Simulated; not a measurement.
# NaLiICl (P4/mmm): equation of state with a fit from a Python script

Where is the equilibrium volume of NaLiICl (P4/mmm), and how stiff is it? The task is an equation of state with a fit, for NaLiICl (P4/mmm).

Computed with the Python package of the program. Level of theory: DFT PBEsol, plane waves, PAW.

**1. The system**

Symmetry: P4/mmm, No. 123, tetragonal system. Conventional cell: a = 4.092 Å, b = 4.092 Å, c = 6.215 Å, α = 90.00°, β = 90.00°, γ = 90.00°. Na (site symmetry 4/mmm) is surrounded by 4 Cl at 2.89 Å and 2 I at 3.11 Å. Li (site symmetry 4/mmm) has 4 I at 2.89 Å and 2 Cl at 3.11 Å as nearest neighbours. I (site symmetry 4/mmm) is surrounded by 4 Li at 2.89 Å and 2 Na at 3.11 Å. Around Cl (site symmetry 4/mmm) lie 4 Na at 2.89 Å and 2 Li at 3.11 Å.

No structure file is read: the coordinates are typed or built in the script.

**2. The code**

The input, naliicl.py:

```python
'''Bulk modulus of NaLiICl from an E(V) curve.'''

import dft as az
import numpy as np
from scipy.optimize import curve_fit

vectors0 = np.array([
    [4.091636, 0.0, 0.0],
    [0.0, 4.091636, 0.0],
    [0.0, 0.0, 6.215344],
])
sites = [
    ('Na', (0.5, 0.5, 0.5)),
    ('Li', (0.0, 0.0, 0.0)),
    ('I', (0.5, 0.5, 0.0)),
    ('Cl', (0.0, 0.0, 0.5)),
]


def on_lattice(cell):
    crystal = az.Crystal(lattice=az.Lattice.of(cell))
    for symbol, position in sites:
        crystal = crystal.atom(symbol, position)
    return crystal

def vinet(v, e0, v0, b0, b1):
    eta = (v / v0) ** (1 / 3)
    return e0 + 2 * b0 * v0 / (b1 - 1) ** 2 * (2 - (5 + 3 * b1 * (eta - 1) - 3 * eta) * np.exp(-1.5 * (b1 - 1) * (eta - 1)))

# scale the volume, keep shape and fractions
volumes, energies, pressures = [], [], []
for scale in np.linspace(0.88, 1.12, 7):
    cell = vectors0 * scale ** (1 / 3)
    base = (
        on_lattice(cell).calculation()
        .pseudopotentials('paw')
        .occupations(az.OccupationsMethod.FIXED)
        .basis(450)
        .scf(tolerance=1e-10)
        .functional('PBEsol')
        .kpoints(6, 6, 4)
        .stress()
    )
    report = base.run(threads=1).report
    volumes.append(abs(np.linalg.det(cell)) / len(sites))
    energies.append(report['free_energy_ev'] / len(sites))
    pressures.append(np.trace(report['stress_gpa']) / 3)
    print(f'V = {volumes[-1]:8.4f} A^3/atom  F = {energies[-1]:.5f} eV/atom  P = {pressures[-1]:8.3f} GPa')

guess = (min(energies), volumes[int(np.argmin(energies))], 0.5, 4.5)
(e0, v0, b0, b1), _ = curve_fit(vinet, np.array(volumes), np.array(energies), p0=guess, maxfev=20000)
print(f'Vinet fit: V0 = {v0:.4f} A^3/atom, B0 = {160.21766 * b0:.1f} GPa, B1 = {b1:.2f}')
print('largest residual', round(1000 * float(np.abs(vinet(np.array(volumes), e0, v0, b0, b1) - energies).max()), 3), 'meV/atom')
```

**3. What the engine is handed**

The package turns the script's settings into the engine's input (first run):

```yaml
crystal:
  lattice:
    - [3.9209491956545888, 0.0, 0.0]
    - [0.0, 3.9209491956545888, 0.0]
    - [0.0, 0.0, 5.956064532015207]
  atoms:
    - { symbol: Na, position: [0.5, 0.5, 0.5] }
    - { symbol: Li, position: [0.0, 0.0, 0.0] }
    - { symbol: I, position: [0.5, 0.5, 0.0] }
    - { symbol: Cl, position: [0.0, 0.0, 0.5] }
basis:
  ecutwfc: 450.0
kpoints:
  mp_grid:
    grid: [6, 6, 4]
hamiltonian:
  xc: pbesol
  pseudopotentials:
    kind: paw
scf:
  convergence:
    dr2_threshold: 1.0e-10
  occupations:
    method: fixed
output:
  stress: true
```

**4. Running it**

On the command line:

```console
$ python naliicl.py
```

The program printed:

```text
V =  22.8919 A^3/atom  F = -2544.44268 eV/atom  P =    2.079 GPa
V =  23.9324 A^3/atom  F = -2544.45182 eV/atom  P =    0.785 GPa
V =  24.9730 A^3/atom  F = -2544.45347 eV/atom  P =   -0.236 GPa
V =  26.0135 A^3/atom  F = -2544.44922 eV/atom  P =   -1.042 GPa
V =  27.0541 A^3/atom  F = -2544.44030 eV/atom  P =   -1.678 GPa
V =  28.0946 A^3/atom  F = -2544.42771 eV/atom  P =   -2.180 GPa
V =  29.1351 A^3/atom  F = -2544.41222 eV/atom  P =   -2.573 GPa
Vinet fit: V0 = 24.7118 A^3/atom, B0 = 22.8 GPa, B1 = 4.53
largest residual 0.009 meV/atom
```

Wall time 32 s (1 thread of Arm Neoverse V2, shared host); peak memory 0.51 GiB.

**5. Inputs of later runs**

The engine's inputs for some of the other runs:

Run 2, against run 1:

```diff
@@ -3,3 +3,3 @@
-    - [3.9209491956545888, 0.0, 0.0]
-    - [0.0, 3.9209491956545888, 0.0]
-    - [0.0, 0.0, 5.956064532015207]
+    - [3.9794794545548156, 0.0, 0.0]
+    - [0.0, 3.9794794545548156, 0.0]
+    - [0.0, 0.0, 6.04497412550641]
```

Run 3, against run 1:

```diff
@@ -3,3 +3,3 @@
-    - [3.9209491956545888, 0.0, 0.0]
-    - [0.0, 3.9209491956545888, 0.0]
-    - [0.0, 0.0, 5.956064532015207]
+    - [4.036336842786091, 0.0, 0.0]
+    - [0.0, 4.036336842786091, 0.0]
+    - [0.0, 0.0, 6.131342567566977]
```

Run 5, against run 1:

```diff
@@ -3,3 +3,3 @@
-    - [3.9209491956545888, 0.0, 0.0]
-    - [0.0, 3.9209491956545888, 0.0]
-    - [0.0, 0.0, 5.956064532015207]
+    - [4.1454794904091745, 0.0, 0.0]
+    - [0.0, 4.1454794904091745, 0.0]
+    - [0.0, 0.0, 6.297134221577315]
```

**6. The engine's runs**

From the records of these 7 runs:

```csv
run,volume (Å³/atom),energy from run 3 (meV/atom),pressure (GPa),gap on the mesh (eV),SCF cycles,CPU time (s)
1,22.892,10.79,2.08,4.38,8,4.3
2,23.932,1.65,0.78,4.26,9,4.2
3,24.973,0.00,-0.24,4.14,8,4
4,26.014,4.25,-1.04,4.04,8,4
5,27.054,13.17,-1.68,3.95,8,4.1
6,28.095,25.76,-2.18,3.86,9,4.9
7,29.135,41.25,-2.57,3.79,8,4.5
```

**7. What came out**

```
                      quantity           value
                 runs compared               7
               range of energy  41.25 meV/atom
lowest point, volume (Å³/atom)          24.973
      equilibrium volume (fit)   24.71 Å³/atom
            bulk modulus (fit)          23 GPa
```

What this shows: A third-order Birch-Murnaghan fit through the 7 points (the script's own form differs a little) has its minimum at 24.71 Å³ an atom, 5.0 % below the typed cell, with a bulk modulus of 23 GPa and dB/dP = 4.6. From that minimum the energy rises by 11.0 meV an atom on the compressed side and 41.4 meV on the expanded side. Caveats:
- Shape and fractional positions are held along the curve, so the bulk modulus is an upper value where they are free to relax, by a factor of two or more in layered or hydrogen-bonded cells.
- Pressure is positive in compression.
- The structure comes from a database of computed cells and needn't be a stable or known phase.
